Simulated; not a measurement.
# TaO3: tests of the settings, part 2 of 4

Aim, for TaO3: sweep the fraction of exact exchange in HSE06.

DFT PBE, scalar-relativistic, plane waves, PAW for the base; runs at other levels say so in their headings and inputs. The steps go on from the part before. Steps at another level of theory say so in their titles or inputs.

### Step 4. Fraction of exact exchange in HSE06 set to 0.25

Input file input.yaml:

```yaml
crystal:
  lattice:
    - [3.96034437, 0.0, 0.0]
    - [0.0, 3.96034437, 0.0]
    - [0.0, 0.0, 3.96034437]
  atoms:
    - { symbol: Ta, position: [0.5, 0.5, 0.5] }
    - { symbol: O, position: [0.0, 0.5, 0.5], spin: 0.35 }
    - { symbol: O, position: [0.5, 0.5, 0.0], spin: 0.35 }
    - { symbol: O, position: [0.5, 0.0, 0.5], spin: 0.35 }
basis:
  ecutwfc: 420
kpoints:
  mp_grid: { grid: [6, 6, 6] }
hamiltonian:
  xc: { preset: hse06, exx: 0.25 }
scf:
  occupations: { method: gaussian, width: 0.1 }
output:
  forces: true
  stress: true
  eigenvalues: true
  populations: true
  write_density: true
  write_potential: true
  elf: true
  volumetric_format: npy
magnetization:
  spin_polarized: true
```

Started as:

```
> dft run input.yaml --threads 1 --pin off --max-ram 2560MiB --backend cpu --events-out ev --progress --plain --runs-dir out
```

Standard output, shortened:

```text
Warning: output.stress: scf.convergence.dr2_threshold = 1e-7 eV (the SCF's general default) is looser than the 4e-10 eV advised for a printed stress (1e-10 eV for each atom of the cell: 4). What an SCF threshold leaves in a stress goes as its square root, and in the free energy as the [...]
Warning: output.stress: scf.exx.energy_threshold = 1e-6 eV is looser than the 4e-8 eV advised for a stress under a hybrid functional (1e-8 eV for each atom of the cell: 4). Every SCF of the exchange loop can meet its threshold on dr2 while the loop round them stops early: no threshold on [...]
Warning: RAYON_NUM_THREADS=1 ignored (pool sized by the plan → 1); use --threads N
[...]
Pseudopotentials: kind: paw
[...]
  atom   4  O      0.00000000    -0.00000000    -0.00000000
[...]
--- Stress (GPa, compression-positive) ---
       -5.747402      -0.000000       0.000000
       -0.000000      -5.747402       0.000000
        0.000000       0.000000      -5.747402
  P = ⅓ Tr σ = -5.7474 GPa (-57.474 kbar)
--- Band table (eV; the first three rows and the last of 40) ---
  k-point 0 ↑: bands = ["-67.2690", "-32.3499", "-32.3499", "-32.3499", "-16.5258", "-15.8543", "-15.8543", "0.1138", "0.1138", "0.1138", "1.5525", "1.5525", "1.5525", "1.9345", "1.9345", "1.9345", "7.4920", "7.4920", "7.4920", "11.2345", "11.8680"]
[...]
--- Löwdin populations: 4 sites ---
  site symbol       q [e]    m [muB]
     0     Ta     11.0615    -0.2471
     1      O      6.5993     0.4213
     2      O      6.5993     0.4213
     3      O      6.5993     0.4213
  spilling = 0.004533 (of n_electrons = 31.000000)
```

Run time: 61 s. Hardware: 1 thread of AMD EPYC 9R45 (Zen 5), shared host; peak memory 2.2 GiB.

By site:

```csv
atom,moment in the atom's sphere (μB),Löwdin electrons
Ta1,-0.08,11.06
O2,0.37,6.60
O3,0.37,6.60
O4,0.37,6.60
```

Density in a lattice plane of the grid's cell (edges 3.96 and 3.96 Å, at 0.500 of the third edge), which holds Ta and O.

Ten even steps from ' ' (0.01 e/Å³) to '@' (7.61 e/Å³):
```
                ..--++%%@@%%++--..              
                ..::--++**++--::..              
                  ....::::::....                
                    ..........                  
                      ......                    
                  ....::::::....                
::::....        ..::--======--::..        ....::
++++--::..    ..::--++++++++++--::..    ..::--++
%%%%**--::......--==++++==++++==--......::--**%%
@@@@##==::....::--++++==--==++++--::....::==##@@
%%%%**--::......--==++++==++++==--......::--**%%
++++--::..    ..::--++++++++++--::..    ..::--++
::::....        ..::--======--::..        ....::
                  ....::::::....                
                      ......                    
                    ..........                  
                  ....::::::....                
                ..::--++**++--::..              
                ..--++%%@@%%++--..              
                ..==**@@@@@@**==..              
```
Columns run along the first of these edges and rows up along the second, over one cell in 24 and 20 even steps from the bottom left corner. Atoms in the plane (fractional): Ta at (0.50, 0.50), O at (0.00, 0.50), O at (0.50, 0.00).

ELF in the same plane.

Ten even steps from ' ' (0.00) to '@' (0.85):
```
        ..==**%%@@@@%%**++**%%@@@@%%**==..      
        ..::++##@@@@@@@@%%@@@@@@@@##++::..      
..        ..--**%%@@@@@@@@@@@@@@%%**--..        
==--::..    ..::==++**********++==::..    ..::--
##**++==::..  ........::::::........  ..::==++**
%%%%%%##++::......--==++++++==--......::++##%%%%
@@@@@@@@##==....==**%%%%%%%%%%**==....==##@@@@@@
%%%%@@@@%%++..--**%%%%##**##%%%%**--..++%%@@@@%%
==**%%@@%%++::==##%%**--..--**%%##==::++%%@@%%**
::==##@@%%**::++####==..  ..==####++::**%%@@##==
==**%%@@%%++::==##%%**--..--**%%##==::++%%@@%%**
%%%%@@@@%%++..--**%%%%##**##%%%%**--..++%%@@@@%%
@@@@@@@@##==....==**%%%%%%%%%%**==....==##@@@@@@
%%%%%%##++::......--==++++++==--......::++##%%%%
##**++==::..  ........::::::........  ..::==++**
==--::..    ..::==++**********++==::..    ..::--
..        ..--**%%@@@@@@@@@@@@@@%%**--..        
        ..::++##@@@@@@@@%%@@@@@@@@##++::..      
        ..==**%%@@@@%%**++**%%@@@@%%**==..      
        ::==##%%@@%%##==::==##%%@@%%##==::      
```
Columns run along the first of these edges and rows up along the second, over one cell in 24 and 20 even steps from the bottom left corner. Atoms in the plane (fractional): Ta at (0.50, 0.50), O at (0.00, 0.50), O at (0.50, 0.00).

Both are smooth fields of the valence electrons: close to the nuclei they are not physical.

Spin density (up less down) in a lattice plane of the grid's cell (edges 3.96 and 3.96 Å, at 0.500 of the third edge), which holds Ta and O.

Ten even steps from ' ' (-0.03 e/Å³) to '@' (0.68 e/Å³):
```
              ..::--++++==++++--::..            
                ....::..  ..::....              
                                                
                                                
                                                
....                                          ..
--::....                                  ....::
##++--..                                  ..--++
@@**--..                                  ..--**
%%==..                                      ..==
@@**--..                                  ..--**
##++--..                                  ..--++
--::....                                  ....::
....                                          ..
                                                
                                                
                                                
                ....::..  ..::....              
              ..::--++++==++++--::..            
              ..::++%%@@%%@@%%++::..            
```
Columns run along the first of these edges and rows up along the second, over one cell in 24 and 20 even steps from the bottom left corner. Atoms in the plane (fractional): Ta at (0.50, 0.50), O at (0.00, 0.50), O at (0.50, 0.00).

Maxima of ELF outside the ion cores: 0.85 in the shell around O, 0.6 Å from O.

Result: -2908.8325 eV/atom at zero smearing, pressure -5.75 GPa and no gap on the mesh. Site moments in spheres: Ta -0.08, O +0.37 (×3) μB; cell moment 1.00 μB. The log warns that the count of filled bands differs between k-points; that the state wasn't tested for a lower one.

(Continued in part 3 of 4.)
